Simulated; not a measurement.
# HoTe3: from a guess to a relaxed structure

The task: take a trial cell of HoTe3 to zero force and stress.

Program: an electronic-structure code. Level of theory: DFT PBE, scalar-relativistic, plane waves, PAW; 4f electrons in the core of a trivalent norm-conserving potential. These are calculated values, not measurements.

1 further run of the same task is left out (it didn't finish).

## 1. The system as given

The structure is hexagonal, space group P6_3/mmc (No. 194). The conventional cell has a = 7.855 Å, b = 7.855 Å, c = 6.075 Å, α = 90.00°, β = 90.00°, γ = 120.00°. Ho (site symmetry -6m2) is surrounded by 12 Te at 3.78 to 3.93 Å. 

As a file:

```xyz
8
Lattice="7.8550 0.0000 0.0000 -3.9275 6.8026 0.0000 0.0000 0.0000 6.0754" Properties=species:S:1:pos:R:3 pbc="T T T"
Ho    0.0000    4.5351    4.5566
Ho    3.9275    2.2675    1.5189
Te    0.0000    2.2886    1.5189
Te   -1.9455    5.6583    1.5189
Te    1.9455    5.6583    1.5189
Te    3.9275    4.5140    4.5566
Te    5.8730    1.1443    4.5566
Te    1.9820    1.1443    4.5566
```

A structure generator made this guess: species swapped into a database cell of Lu3Sc (P6_3/mmc, No. 194), with Te on the Lu sites and Ho on the Sc sites. Its size is a rough estimate.

## 2. A first look at the guess

input.yaml reads:

```yaml
crystal:
  lattice:
    - [7.85500183, 0.0, 0.0]
    - [-3.92750091, 6.80263113, 0.0]
    - [0.0, 0.0, 6.07541618]
  atoms:
    - { symbol: Ho, position: [0.33333333, 0.66666667, 0.75] }
    - { symbol: Ho, position: [0.66666667, 0.33333333, 0.25] }
    - { symbol: Te, position: [0.16821748, 0.33643496, 0.25] }
    - { symbol: Te, position: [0.16821748, 0.83178252, 0.25] }
    - { symbol: Te, position: [0.66356504, 0.83178252, 0.25] }
    - { symbol: Te, position: [0.83178252, 0.66356504, 0.75] }
    - { symbol: Te, position: [0.83178252, 0.16821748, 0.75] }
    - { symbol: Te, position: [0.33643496, 0.16821748, 0.75] }
basis:
  ecutwfc: 690
kpoints:
  mp_grid: { grid: [3, 3, 4] }
hamiltonian:
  xc: pbe
  pseudopotentials:
    kind: paw
    paw: { Ho: "pseudopotentials/pbe/nc/lanthanide_3plus/Ho.nc.paw" }
scf:
  occupations: { method: gaussian, width: 0.1 }
  lower_state_search: "off"
output:
  forces: true
  stress: true
  eigenvalues: true
```

Started as:

```sh
dft run input.yaml --threads 1 --pin off --max-ram 2560MiB --backend cpu --events-out ev --progress --plain --runs-dir out
```

The log of the run, cut to the lines that bear on the results:

```text
[...]
SCF converged after 10 iterations
Free energy (F): -44282.114017 eV
[...]
E sigma→0 (E₀):  -44282.093955 eV
Entropy (-TS):   -0.040124 eV (-5.016 meV/atom)
Fermi energy:    6.592708 eV
[...]
--- Forces (eV/Å), atoms counted from 1 ---
  atom   1  Ho     0.00000000    -0.00000000     0.00000000
  atom   2  Ho    -0.00000000     0.00000000     0.00000000
  atom   3  Te     0.00000000     0.77409280     0.00000000
  atom   4  Te     0.67038403    -0.38704640     0.00000000
  atom   5  Te    -0.67038403    -0.38704640     0.00000000
  atom   6  Te    -0.00000000    -0.77409280     0.00000000
  atom   7  Te    -0.67038403     0.38704640     0.00000000
  atom   8  Te     0.67038403     0.38704640     0.00000000
[...]
--- Stress (GPa, compression-positive) ---
       -9.367962       0.000000       0.000000
        0.000000      -9.367962       0.000000
        0.000000       0.000000      -8.690146
  P = ⅓ Tr σ = -9.1420 GPa (-91.420 kbar)
--- Band table (eV; the first three rows and the last of 9) ---
[...]
```

It took 56 s on 1 thread of Intel Xeon at 2.50GHz (Skylake/Cascade Lake), shared host; peak memory 0.86 GiB.

From the probe: pressure -9.1 GPa, largest force 0.77 eV/Å, gap on this mesh none (metal). A guess like this is first relaxed loosely on the coarse mesh.

(Continued in part 2 of 3.)
